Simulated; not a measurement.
# F3HNTa: a spread of methods and bases, part 2 of 2

Gaussian basis; the settings change from run to run.

## 6. PBE-QIDH/def2-mTZVP

This run has charge -1, multiplicity 2, high accuracy.

in.yaml

```yaml
crystal:
  periodic: [false, false, false]
  atoms:
    - {symbol: N, position_ang: [-0.785591, 0.677481, 0.752008]}
    - {symbol: Ta, position_ang: [0.286063, -0.253220, -0.274967]}
    - {symbol: F, position_ang: [1.488828, -1.187016, 0.818580]}
    - {symbol: F, position_ang: [-0.750520, -1.446747, -1.282643]}
    - {symbol: F, position_ang: [1.203843, 0.932784, -1.399881]}
    - {symbol: H, position_ang: [-1.400521, 1.212718, 1.340702]}
basis:
  gaussian: {orbitals: def2-mTZVP}
total_charge: -1
magnetization: {spin_polarized: true, initial_magnetization: 1}
hamiltonian: {xc: {name: PBE-QIDH}}
accuracy: high
output: {forces: true}
```

On the command line:

```console
> dft run in.yaml --threads 4 --pin off --events-out ev --progress --plain --max-ram 10444MiB
```

Standard output, shortened:

```text
Functional definition: PBE-QIDH
  name "PBE-QIDH"
  cite "Brémond, Sancho-García, Pérez-Jiménez & Adamo, J. Chem. Phys. 141, 031101 (2014) doi:10.1063/1.4890314"
  cite "Perdew, Burke & Ernzerhof, Phys. Rev. Lett. 77, 3865 (1996) doi:10.1103/PhysRevLett.77.3865"
[...]
2246 factors; integrals over basis functions are off by at most 1.0e-7 eV
[...]
mean field -11190.05065291 eV, -411.2267766055 hartree, gradient 2.0e-8 eV, S^2 0.754713; 14 other end points of the search recorded, 0 dependent functions left out
4 core orbitals not correlated: weight in the atoms' cores, before any rotation towards them, 1.000 or more for the frozen orbitals, at most 0.000 for the correlated occupied ones
reference -11190.05065417 eV, -411.2267766520 hartree; 21, 20 occupied and 90, 91 virtual orbitals, 2246 factors
second order -32.32058947 eV of doubles, -0.00000000 eV of singles
[...]
Total energy: -11200.82418399 eV, -411.6226965704 hartree
Atom 0 at    -0.785591     0.677481     0.752008 Å, force    -1.945258     2.090012     1.816017 eV/Å
Atom 1 at     0.286063    -0.253220    -0.274967 Å, force    -0.969342    -0.288911     1.076545 eV/Å
Atom 2 at     1.488828    -1.187016     0.818580 Å, force     2.182419    -1.905186     1.347880 eV/Å
Atom 3 at    -0.750520    -1.446747    -1.282643 Å, force    -1.225062    -2.301644    -1.853147 eV/Å
Atom 4 at     1.203843     0.932784    -1.399881 Å, force     1.896447     2.363323    -2.316940 eV/Å
Atom 5 at    -1.400521     1.212718     1.340702 Å, force     0.060796     0.042406    -0.070355 eV/Å
Dipole moment:    -0.001006    -0.184567     0.023493 e Å
```

Wall time 68 s (4 threads of Arm Neoverse V1, shared host); peak memory 0.97 GiB.

Largest force 3.814 eV/Å, ⟨S²⟩ 0.755.

## 7. PBE-QIDH/def2-mTZVPP

This run has charge -1, multiplicity 2, atoms shaken by 0.08 Å, high accuracy.

in.yaml

```yaml
crystal:
  periodic: [false, false, false]
  atoms:
    - {symbol: N, position_ang: [-0.839641, 0.812264, 0.822862]}
    - {symbol: Ta, position_ang: [0.590764, -0.378383, -0.225858]}
    - {symbol: F, position_ang: [1.459337, -1.146948, 0.915410]}
    - {symbol: F, position_ang: [-0.713991, -1.456966, -1.242542]}
    - {symbol: F, position_ang: [1.162063, 1.011338, -1.365612]}
    - {symbol: H, position_ang: [-1.333578, 1.197659, 1.465691]}
basis:
  gaussian: {orbitals: def2-mTZVPP}
total_charge: -1
magnetization: {spin_polarized: true, initial_magnetization: 1}
hamiltonian: {xc: {name: PBE-QIDH}}
accuracy: high
```

Same command.

Standard output, shortened:

```text
Functional definition: PBE-QIDH
  name "PBE-QIDH"
  cite "Brémond, Sancho-García, Pérez-Jiménez & Adamo, J. Chem. Phys. 141, 031101 (2014) doi:10.1063/1.4890314"
  cite "Perdew, Burke & Ernzerhof, Phys. Rev. Lett. 77, 3865 (1996) doi:10.1103/PhysRevLett.77.3865"
[...]
2688 factors; integrals over basis functions are off by at most 1.0e-7 eV
[...]
mean field -11187.23305979 eV, -411.1232319683 hartree, gradient 2.5e-8 eV, S^2 1.288535; 12 other end points of the search recorded, 0 dependent functions left out
4 core orbitals not correlated: weight in the atoms' cores, before any rotation towards them, 1.000 or more for the frozen orbitals, at most 0.000 for the correlated occupied ones
reference -11187.23306149 eV, -411.1232320310 hartree; 21, 20 occupied and 112, 113 virtual orbitals, 2688 factors
second order -34.32436858 eV of doubles, -0.00000000 eV of singles
Total energy: -11198.67451769 eV, -411.5436977908 hartree
```

Run time: 50 s. Hardware: 4 threads of Arm Neoverse V1, shared host; peak memory 0.9 GiB.

⟨S²⟩ 1.289. The spin excess of 0.54 shows a contaminated determinant.

## 8. rPW86-PBE/ANO-RCC-VTZP

This run has multiplicity 3, atoms shaken by 0.15 Å, D3(BJ) with three-body dispersion.

in.yaml

```yaml
crystal:
  periodic: [false, false, false]
  atoms:
    - {symbol: N, position_ang: [-0.552793, 0.682028, 0.485106]}
    - {symbol: Ta, position_ang: [0.203299, -0.050695, -0.238690]}
    - {symbol: F, position_ang: [1.580216, -1.403412, 0.839406]}
    - {symbol: F, position_ang: [-0.779458, -1.692917, -1.473344]}
    - {symbol: F, position_ang: [1.080252, 0.833871, -1.480403]}
    - {symbol: H, position_ang: [-1.219645, 1.274643, 1.358460]}
basis:
  gaussian: {orbitals: ANO-RCC-VTZP}
magnetization: {spin_polarized: true, initial_magnetization: 2}
hamiltonian: {xc: {name: rPW86-PBE}, dispersion: d3bjatm}
output: {forces: true}
```

Same command.

Standard output, shortened:

```text
Functional definition: rPW86-PBE
  name "rPW86-PBE"
  cite "Murray, Lee & Langreth, J. Chem. Theory Comput. 5, 2754 (2009) doi:10.1021/ct900365q"
  cite "Perdew, Burke & Ernzerhof, Phys. Rev. Lett. 77, 3865 (1996) doi:10.1103/PhysRevLett.77.3865"
  parent pbe
[...]
1897 factors; their error is unknown
[...]
mean field -434444.64241616 eV, -15965.5461316386 hartree, gradient 1.3e-6 eV, S^2 2.006023; 10 other end points of the search recorded, 0 dependent functions left out
[...]
reference -434444.64258298 eV, -15965.5461377691 hartree; 55, 53 occupied and 183, 185 virtual orbitals, 1897 factors
Total energy: -434444.73748371 eV, -15965.5496253067 hartree
Relativity: scalar
Atom 0 at    -0.552793     0.682028     0.485106 Å, force   -40.758969    40.921336    39.465961 eV/Å
Atom 1 at     0.203299    -0.050695    -0.238690 Å, force    38.819199   -46.410145   -35.496647 eV/Å
Atom 2 at     1.580216    -1.403412     0.839406 Å, force    -1.149925     0.806276    -0.619896 eV/Å
Atom 3 at    -0.779458    -1.692917    -1.473344 Å, force     0.547067     0.758446     0.871154 eV/Å
Atom 4 at     1.080252     0.833871    -1.480403 Å, force     2.558058     3.997418    -3.945145 eV/Å
Atom 5 at    -1.219645     1.274643     1.358460 Å, force    -0.015430    -0.073330    -0.275427 eV/Å
Dipole moment:    -0.332820     0.555924     0.316665 e Å
```

Wall time 78 s (4 threads of Arm Neoverse V1, shared host); peak memory 1.1 GiB.

Largest force 70.149 eV/Å, dipole 3.46 D, ⟨S²⟩ 2.006.

## 9. CAM-B3LYP/def2-mTZVPP

Options: charge -1, multiplicity 2, high accuracy.

in.yaml

```yaml
crystal:
  periodic: [false, false, false]
  atoms:
    - {symbol: N, position_ang: [-0.785591, 0.677481, 0.752008]}
    - {symbol: Ta, position_ang: [0.286063, -0.253220, -0.274967]}
    - {symbol: F, position_ang: [1.488828, -1.187016, 0.818580]}
    - {symbol: F, position_ang: [-0.750520, -1.446747, -1.282643]}
    - {symbol: F, position_ang: [1.203843, 0.932784, -1.399881]}
    - {symbol: H, position_ang: [-1.400521, 1.212718, 1.340702]}
basis:
  gaussian: {orbitals: def2-mTZVPP}
total_charge: -1
magnetization: {spin_polarized: true, initial_magnetization: 1}
hamiltonian: {xc: {name: CAM-B3LYP}}
accuracy: high
output: {forces: true}
```

The command is unchanged.

Standard output, shortened:

```text
Functional definition: CAM-B3LYP
  name "CAM-B3LYP"
  cite "Yanai, Tew & Handy, Chem. Phys. Lett. 393, 51 (2004) doi:10.1016/j.cplett.2004.06.011"
  cite "Iikura, Tsuneda, Yanai & Hirao, J. Chem. Phys. 115, 3540 (2001) doi:10.1063/1.1383587"
  cite "Becke, Phys. Rev. A 38, 3098 (1988) doi:10.1103/PhysRevA.38.3098"
  cite "Lee, Yang & Parr, Phys. Rev. B 37, 785 (1988) doi:10.1103/PhysRevB.37.785"
  cite "Vosko, Wilk & Nusair, Can. J. Phys. 58, 1200 (1980) doi:10.1139/p80-159"
[...]
  # Exact exchange under (alpha + beta erf(omega r))/r, Becke's under what is left of 1/r.
[...]
2674 factors; integrals over basis functions are off by at most 1.0e-7 eV
503 factors; integrals over basis functions are off by at most 1.1e-8 eV
[...]
mean field -11214.40431387 eV, -412.1217571385 hartree, gradient 2.2e-8 eV, S^2 0.752564; 6 other end points of the search recorded, 0 dependent functions left out
[...]
reference -11214.40433232 eV, -412.1217578166 hartree; 25, 24 occupied and 112, 113 virtual orbitals, 2674 factors
Total energy: -11214.40433232 eV, -412.1217578166 hartree
Atom 0 at    -0.785591     0.677481     0.752008 Å, force    -1.601782     1.397975     1.721529 eV/Å
Atom 1 at     0.286063    -0.253220    -0.274967 Å, force     1.107934    -0.774451     2.869061 eV/Å
Atom 2 at     1.488828    -1.187016     0.818580 Å, force     0.873661    -0.660644     1.021535 eV/Å
Atom 3 at    -0.750520    -1.446747    -1.282643 Å, force    -1.281149    -1.203983    -2.666857 eV/Å
Atom 4 at     1.203843     0.932784    -1.399881 Å, force     0.807352     1.326897    -2.791705 eV/Å
Atom 5 at    -1.400521     1.212718     1.340702 Å, force     0.093984    -0.085795    -0.153563 eV/Å
Dipole moment:    -0.105689     0.082389    -0.131153 e Å
```

Wall time 28 s (4 threads of Arm Neoverse V1, shared host); peak memory 1 GiB.

Largest force 3.195 eV/Å, ⟨S²⟩ 0.753.

## 10. CAM-B3LYP/def2-TZVP

This run has unrestricted orbitals, a point charge of 1.00 e beside it, D3(BJ) with three-body dispersion, relativity set to scalar.

in.yaml: that of step 9 with these lines changed.

```diff
@@ -10,7 +10,4 @@
 basis:
-  gaussian: {orbitals: def2-mTZVPP}
-total_charge: -1
-magnetization: {spin_polarized: true, initial_magnetization: 1}
-hamiltonian: {xc: {name: CAM-B3LYP}}
-accuracy: high
-output: {forces: true}
+  gaussian: {orbitals: def2-TZVP, point_charges: [{charge: 1.00, position_ang: [5.851, -0.466, -0.975]}]}
+magnetization: {spin_polarized: true, initial_magnetization: 0}
+hamiltonian: {xc: {name: CAM-B3LYP}, dispersion: d3bjatm, pseudopotentials: {relativity: scalar}}
```

The command is unchanged.

Standard output, shortened:

```text
Functional definition: CAM-B3LYP
  name "CAM-B3LYP"
  cite "Yanai, Tew & Handy, Chem. Phys. Lett. 393, 51 (2004) doi:10.1016/j.cplett.2004.06.011"
  cite "Iikura, Tsuneda, Yanai & Hirao, J. Chem. Phys. 115, 3540 (2001) doi:10.1063/1.1383587"
  cite "Becke, Phys. Rev. A 38, 3098 (1988) doi:10.1103/PhysRevA.38.3098"
  cite "Lee, Yang & Parr, Phys. Rev. B 37, 785 (1988) doi:10.1103/PhysRevB.37.785"
  cite "Vosko, Wilk & Nusair, Can. J. Phys. 58, 1200 (1980) doi:10.1139/p80-159"
[...]
  # Exact exchange under (alpha + beta erf(omega r))/r, Becke's under what is left of 1/r.
[...]
1028 factors; their error is unknown
221 factors; integrals over basis functions are off by at most 9.8e-6 eV
[...]
mean field -11223.58347229 eV, -412.4590849884 hartree, gradient 5.4e-5 eV, S^2 0.000000; 0 other end points of the search recorded, 0 dependent functions left out
reference -11223.58358894 eV, -412.4590892754 hartree; 24, 24 occupied and 146, 146 virtual orbitals, 1028 factors
Total energy: -11223.67016589 eV, -412.4622709196 hartree
Relativity: scalar
```

It took 3.4 s on 4 threads of Arm Neoverse V1, shared host; peak memory 0.51 GiB.

⟨S²⟩ 0.000.

## 11. The runs in one table

| level | charge | multiplicity | geometry | functions | energy (eV) | time |
| --- | --- | --- | --- | --- | --- | --- |
| BLYP/ANO-RCC-VTZP | 0 | 1 | relaxed | 238 | -434391.289 | 3.9 min |
| PBE0/def2-mTZVPP | 0 | 3 | shaken, point charge | 137 | -11203.756 | 14 s |
| PBE-QIDH/def2-SVP | 0 | 1 | shaken | 93 | -11190.287 | 1.6 s |
| B97M-V/def2-mTZVPP | -1 | 2 | relaxed | 137 | -11215.105 | 38 s |
| PBE-QIDH/def2-mTZVP | -1 | 2 | relaxed | 115 | -11200.824 | 68 s |
| PBE-QIDH/def2-mTZVPP | -1 | 2 | shaken | 137 | -11198.675 | 50 s |
| rPW86-PBE/ANO-RCC-VTZP | 0 | 3 | shaken | 238 | -434444.737 | 78 s |
| CAM-B3LYP/def2-mTZVPP | -1 | 2 | relaxed | 137 | -11214.404 | 28 s |
| CAM-B3LYP/def2-TZVP | 0 | 1 | relaxed, point charge | 170 | -11223.670 | 3.4 s |

## 12. Outcome

What follows sums up all 2 parts.

| quantity | value |
| --- | --- |
| runs | 9 |
| quickest | PBE-QIDH/def2-SVP, 1.6 s |
| slowest | BLYP/ANO-RCC-VTZP, 3.9 min |

The runs differ in state or geometry as well as level, so their energies can't be set against each other. BLYP/ANO-RCC-VTZP took 152 times as long as PBE-QIDH/def2-SVP. The jobs differ in tasks and options as well as level. At the PBE0-D4/def2-TZVP geometry and in the same state, the sound runs without point charges leave forces up to 0.67 eV/Å (BLYP/ANO-RCC-VTZP).
